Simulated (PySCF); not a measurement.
# TPSS/cc-pVTZ run of BrF (bromine fluoride)

Aim: the vertical ionisation energy of BrF (bromine fluoride) at TPSS/cc-pVTZ, from 2 runs. Input form: a Python script.

The calculation is run with PySCF 2.14.0.

4 further runs of the same task are left out: 4 set aside as unsound or not needed.

**The experiment to reproduce.**

NIST CCCBDB quotes, for the gas: dipole moment 1.42 D.

The runs below are set against these values where they give the same quantity.

## Step 1: The system as given

The species is BrF (2 atoms), meant as a singlet with charge 0. As SMILES, `FBr`. The shape is that of a PBE0-D4/def2-TZVP optimisation.

Bond lengths: F1–Br2 1.754 Å.

## Step 2: A single-point energy at TPSS/cc-pVTZ

input.py reads:

```python
from pyscf import gto, dft

mol = gto.M(
    atom='''
F      0.000000     0.000000     0.043861
Br     0.000000     0.000000     3.357533
''',
    max_memory=1860,
    spin=0,
    verbose=3,
    unit='bohr',
    basis='cc-pvtz',
)

ks = dft.RKS(mol)
ks.xc = 'tpss'
ks.grids.level = 5
ks.conv_tol = 1e-10
ks.kernel()
if not ks.converged:
    ks = ks.newton().run(ks.mo_coeff, ks.mo_occ)

e_tot = ks.e_tot
print('E(%s) = %.9f' % ('TPSS', e_tot))
```

Launch:

```sh
$ OMP_NUM_THREADS=1 python input.py
```

Log:

```text
converged SCF energy = -2673.93584065147
E(TPSS) = -2673.935840651
```

Run time: 8.7 s. Hardware: 1 thread of Arm Neoverse V2, shared host; peak memory 0.37 GiB.

## Step 3: The doublet cation

job.py reads:

```python
from pyscf import gto, dft

system = gto.Mole()
system.atom = '''
F        0.000000       0.000000       0.023210
Br       0.000000       0.000000       1.776730
'''
system.charge = 1
system.verbose = 4
system.max_memory = 1860
system.basis = 'cc-pvtz'
system.spin = 1
system.build()

mf = dft.UKS(system, xc='tpss')
mf.conv_tol = 1e-10
mf.grids.level = 5
mf.kernel()
if not mf.converged:
    mf = mf.newton().run(mf.mo_coeff, mf.mo_occ)

e_tot = mf.e_tot
print('Final energy', e_tot)
```

Launch:

```sh
$ OMP_NUM_THREADS=1 python job.py
```

Log:

```text
PySCF version 2.14.0

[INPUT] num. atoms = 2
[INPUT] num. electrons = 43
[INPUT] charge = 1
[INPUT] spin (= nelec alpha-beta = 2S) = 1
[INPUT] symmetry False subgroup None
[INPUT] Mole.unit = angstrom
[INPUT] Symbol           X                Y                Z      unit          X                Y                Z       unit  Magmom
[INPUT]  1 F      0.000000000000   0.000000000000   0.023210000000 AA    0.000000000000   0.000000000000   0.043860543351 Bohr   0.0
[INPUT]  2 Br     0.000000000000   0.000000000000   1.776730000000 AA    0.000000000000   0.000000000000   3.357533097298 Bohr   0.0

nuclear repulsion = 95.0606901773576
number of shells = 19
number of NR pGTOs = 153
number of NR cGTOs = 73
basis = cc-pvtz
ecp = {}

******** <class 'pyscf.dft.uks.UKS'> ********
method = UKS
initial guess = minao
damping factor = 0
level_shift factor = 0
DIIS = <class 'pyscf.scf.diis.CDIIS'>
diis_start_cycle = 1
diis_space = 8
diis_damp = 0
SCF conv_tol = 1e-10
SCF conv_tol_grad = None
SCF max_cycles = 50
direct_scf = True
direct_scf_tol = 1e-13
number electrons alpha = 22  beta = 21
XC library pyscf.dft.libxc version 7.0.0
    S. Lehtola, C. Steigemann, M. J.T. Oliveira, and M. A.L. Marques.,  SoftwareX 7, 1–5 (2018)
XC functionals = tpss
    J. Tao, J. P. Perdew, V. N. Staroverov, and G. E. Scuseria.,  Phys. Rev. Lett. 91, 146401 (2003)
    J. Tao, J. P. Perdew, V. N. Staroverov, and G. E. Scuseria.,  Phys. Rev. Lett. 91, 146401 (2003)
radial grids:
    Treutler-Ahlrichs [JCP 102, 346 (1995); DOI:10.1063/1.469408] (M4) radial grids

becke partition: Becke, JCP 88, 2547 (1988); DOI:10.1063/1.454033
pruning grids: <function nwchem_prune>
grids dens level: 5
symmetrized grids: False
atomic radii adjust function: <function treutler_atomic_radii_adjust>
small_rho_cutoff = 0
Set gradient conv threshold to 1e-05
tot grids = 88616
init E= -2673.03681684129
[... the frontier-level lines of each cycle are left out ...]



cycle= 1 E= -2673.3914947955  delta_E= -0.355  |g|= 0.545  |ddm|= 1.05



cycle= 2 E= -2672.09662829696  delta_E= 1.29  |g|= 1.77  |ddm|= 1.13
cycle= 3 E= -2673.47286126707  delta_E= -1.38  |g|= 0.326  |ddm|= 0.931
cycle= 4 E= -2673.50901309234  delta_E= -0.0362  |g|= 0.0242  |ddm|= 0.155
cycle= 5 E= -2673.50912338491  delta_E= -0.00011  |g|= 0.00804  |ddm|= 0.011
cycle= 6 E= -2673.50915029414  delta_E= -2.69e-05  |g|= 0.00155  |ddm|= 0.00494
cycle= 7 E= -2673.50915071138  delta_E= -4.17e-07  |g|= 0.0011  |ddm|= 0.00111
cycle= 8 E= -2673.50915123631  delta_E= -5.25e-07  |g|= 0.000296  |ddm|= 0.000479
cycle= 9 E= -2673.50915126738  delta_E= -3.11e-08  |g|= 6.41e-05  |ddm|= 0.000107
cycle= 10 E= -2673.50915126924  delta_E= -1.87e-09  |g|= 6.18e-06  |ddm|= 3.53e-05
cycle= 11 E= -2673.50915126926  delta_E= -1.46e-11  |g|= 2.01e-06  |ddm|= 5.28e-06
Extra cycle  E= -2673.50915126925  delta_E= 9.09e-12  |g|= 6.57e-06  |ddm|= 4.32e-06
converged SCF energy = -2673.50915126925  <S^2> = 0.75225612  2S+1 = 2.0022548
Final energy -2673.5091512692497
```

Wall time 19 s (1 thread of Arm Neoverse V2, shared host); peak memory 0.38 GiB.

## Step 4: Summary of results

Level: TPSS/cc-pVTZ.

| quantity | value |
| --- | --- |
| singlet BrF: total energy | -2673.93584 Eh |
| singlet BrF: dipole moment | 1.22 D |
| singlet BrF: HOMO energy | -7.44 eV |
| singlet BrF: LUMO energy | -4.29 eV |
| singlet BrF: HOMO–LUMO gap | 3.15 eV |
| doublet cation: total energy | -2673.50915 Eh |
| doublet cation: HOMO energy (highest over α and β) | -16.13 eV |
| doublet cation: LUMO energy (lowest over α and β) | -15.79 eV |
| doublet cation: ⟨S²⟩ | 0.752 |
| vertical ionisation energy (to the doublet cation) | 11.611 eV |

What this shows: The vertical ionisation energy comes to 11.61 eV (268 kcal/mol). The negative HOMO energy of the first species, 7.44 eV, lies 4.17 eV below that difference. At TPSS/cc-pVTZ: The measured dipole moment is 1.42 D (NIST CCCBDB); the computed value is 0.20 D (14 %) too low.
